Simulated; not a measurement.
# SiGeO (triplet): geometry optimisation

Where does this start of SiGeO (triplet) end when it is relaxed?

Computed with an electronic-structure code, Gaussian basis. Level: UKS PBE0/def2-TZVP.

## 1. Where the work starts

3 atoms, charge 0, spin multiplicity 3.

Atoms are counted from 1 here; the program's logs count them from 0.

Bond lengths: Ge1–O2 1.743 Å, O2–Si3 1.597 Å. Angles: Ge1–O2–Si3 180.0°.

Geometry (Å):

```xyz
3
charge 0, multiplicity 3
Ge    0.0000    0.0000   -1.6942
O     0.0000    0.0000    0.0484
Si    0.0000    0.0000    1.6458
```

The start was built by rule and, where that kept it together, relaxed with GFN2-xTB. Sticks and bond lists go by distance. No spin-orbit coupling is included. 

## 2. The run

Input file in.yaml:

```yaml
crystal:
  periodic: [false, false, false]
  atoms:
    - {symbol: Ge, position_ang: [0.000000, 0.000000, -1.694209]}
    - {symbol: O, position_ang: [0.000000, 0.000000, 0.048366]}
    - {symbol: Si, position_ang: [0.000000, 0.000000, 1.645842]}
basis:
  gaussian: {orbitals: def2-TZVP}
magnetization: {spin_polarized: true, initial_magnetization: 2}
hamiltonian: {xc: pbe0}
relax: {f_tol: 0.004, max_steps: 80}
```

Launch:

```
> dft run in.yaml --threads 1 --pin off --events-out ev --progress --plain --max-ram 2176MiB
```

Log:

```text
Functional definition: PBE0
  name "PBE0"
  cite "Adamo & Barone, J. Chem. Phys. 110, 6158 (1999) doi:10.1063/1.478522"
  cite "Perdew, Burke & Ernzerhof, Phys. Rev. Lett. 77, 3865 (1996) doi:10.1103/PhysRevLett.77.3865"
  parent pbe
  parameter a = 0.25
  parameter kappa = 0.804
  parameter beta = 0.06672455060314922
  exchange = (1 - a)*pbe_x(kappa = kappa, mu = beta*pi^2/3) + a*exact_x
  correlation = pbe_c(beta = beta)
820 factors; their error is unknown
mean field evaluation 1: about -66422.8307 eV, gradient 4.2e1 eV
mean field evaluation 2: about -66361.8612 eV, gradient 1.2e2 eV
mean field evaluation 4: about -66429.3953 eV, gradient 5.0e0 eV
mean field evaluation 8: about -66429.6327 eV, gradient 7.6e-2 eV
mean field evaluation 16: about -66429.9466 eV, gradient 1.2e-4 eV
mean field evaluation 32: about -66429.9466 eV, gradient 3.7e-5 eV
mean field -66429.94662110 eV, -2441.2555104903 hartree, gradient 5.8e-9 eV, S^2 2.020918; 5 other end points of the search recorded, 0 dependent functions left out
the calculation of the forces begins
reference -66429.94664569 eV, -2441.2555113941 hartree; 28, 26 occupied and 88, 90 virtual orbitals, 820 factors
relax step   1: F+E_penalty+E_count = -66429.94662110 eV  Δ(F+E_penalty+E_count) = +0.000e0 eV  max|allowed force component| = 1.498e0 eV/Å  Δτ_max = 0.0000 Å  (191 SCF iters, accepted)
these checks for a lower state are left out or cut short: starts, cluster_reference, orbital_swaps, neighbouring_geometries, increment
820 factors; their error is unknown
mean field evaluation 64: about -66429.9805 eV, gradient 2.0e-5 eV
mean field -66429.98052047 eV, -2441.2567562691 hartree, gradient 4.2e-6 eV, S^2 2.020982; 0 other end points of the search recorded, 0 dependent functions left out
the calculation of the forces begins
reference -66429.98054510 eV, -2441.2567571745 hartree; 28, 26 occupied and 88, 90 virtual orbitals, 820 factors
relax step   2: F+E_penalty+E_count = -66429.98052047 eV  Δ(F+E_penalty+E_count) = -3.390e-2 eV  max|allowed force component| = 8.520e-1 eV/Å  Δτ_max = 0.0203 Å  (63 SCF iters, accepted)
these checks for a lower state are left out or cut short: starts, cluster_reference, orbital_swaps, neighbouring_geometries, increment
820 factors; their error is unknown
mean field -66429.99964438 eV, -2441.2574590600 hartree, gradient 9.0e-6 eV, S^2 2.020953; 0 other end points of the search recorded, 0 dependent functions left out
the calculation of the forces begins
reference -66429.99966912 eV, -2441.2574599691 hartree; 28, 26 occupied and 88, 90 virtual orbitals, 820 factors
relax step   3: F+E_penalty+E_count = -66429.99964438 eV  Δ(F+E_penalty+E_count) = -1.912e-2 eV  max|allowed force component| = 4.344e-1 eV/Å  Δτ_max = 0.0262 Å  (62 SCF iters, accepted)
these checks for a lower state are left out or cut short: starts, cluster_reference, orbital_swaps, neighbouring_geometries, increment
820 factors; their error is unknown
mean field evaluation 96: about -66430.0023 eV, gradient 4.4e-5 eV
mean field -66430.00232264 eV, -2441.2575574844 hartree, gradient 1.6e-9 eV, S^2 2.020316; 0 other end points of the search recorded, 0 dependent functions left out
the calculation of the forces begins
reference -66430.00234763 eV, -2441.2575584025 hartree; 28, 26 occupied and 88, 90 virtual orbitals, 820 factors
relax step   4: F+E_penalty+E_count = -66430.00232264 eV  Δ(F+E_penalty+E_count) = -2.678e-3 eV  max|allowed force component| = 1.971e-1 eV/Å  Δτ_max = 0.0136 Å  (123 SCF iters, accepted)
these checks for a lower state are left out or cut short: starts, cluster_reference, orbital_swaps, neighbouring_geometries, increment
820 factors; their error is unknown
mean field -66430.00294249 eV, -2441.2575802633 hartree, gradient 3.1e-6 eV, S^2 2.020534; 0 other end points of the search recorded, 0 dependent functions left out
the calculation of the forces begins
reference -66430.00296740 eV, -2441.2575811788 hartree; 28, 26 occupied and 88, 90 virtual orbitals, 820 factors
relax step   5: F+E_penalty+E_count = -66430.00294249 eV  Δ(F+E_penalty+E_count) = -6.198e-4 eV  max|allowed force component| = 1.138e-3 eV/Å  Δτ_max = 0.0035 Å  (74 SCF iters, accepted)
820 factors; their error is unknown
mean field evaluation 128: about -66353.5959 eV, gradient 1.2e2 eV
mean field -66430.00294249 eV, -2441.2575802633 hartree, gradient 3.1e-6 eV, S^2 2.020534; 3 other end points of the search recorded, 0 dependent functions left out
the calculation of the forces begins
reference -66430.00296740 eV, -2441.2575811788 hartree; 28, 26 occupied and 88, 90 virtual orbitals, 820 factors
Total energy: -66430.00296740 eV, -2441.2575811788 hartree
Atom 0 at    -0.000000    -0.000000    -1.748690 Å, force     0.000000    -0.000000     0.000619 eV/Å
Atom 1 at     0.000000     0.000000     0.079285 Å, force    -0.000000     0.000000     0.000518 eV/Å
Atom 2 at    -0.000000    -0.000000     1.669404 Å, force     0.000000    -0.000000    -0.001138 eV/Å
Dipole moment:    -0.000000    -0.000000     0.204758 e Å
```

It took 64 s on 1 thread of Intel Xeon 6975P-C, shared host; peak memory 0.43 GiB.

Along the way:

```csv
step,energy from step 1 (eV),largest force component (eV/Å)
1,0.0000,1.4982
2,-0.0339,0.8520
3,-0.0530,0.4344
4,-0.0557,0.1971
5,-0.0563,0.0011
```

Distances of close pairs at the start and the end, largest changes first:

```csv
bond,before (Å),after (Å),change (Å)
Ge1–O2,1.743,1.828,+0.085
O2–Si3,1.597,1.590,-0.007
```

Mulliken charges at the end point, from the report:

```csv
atom,value (e)
Ge1,0.10
O2,-0.34
Si3,0.24
```

At the end: Bond lengths: Ge1–O2 1.828 Å, O2–Si3 1.590 Å. Angles: Ge1–O2–Si3 180.0°.

## 3. Results

```
                  quantity           value
                     steps               5
             energy gained        0.056 eV
shift from the start (rms)         0.039 Å
              total energy  -66430.0030 eV
             dipole moment          0.98 D
                      ⟨S²⟩           2.021
```

In words: The bonds of the start are those of the end. Ge1–O2 went from 1.743 to 1.828 Å. No vibrations were run, so this is a stationary point, not a proven minimum, and this spin need not be the ground state's.
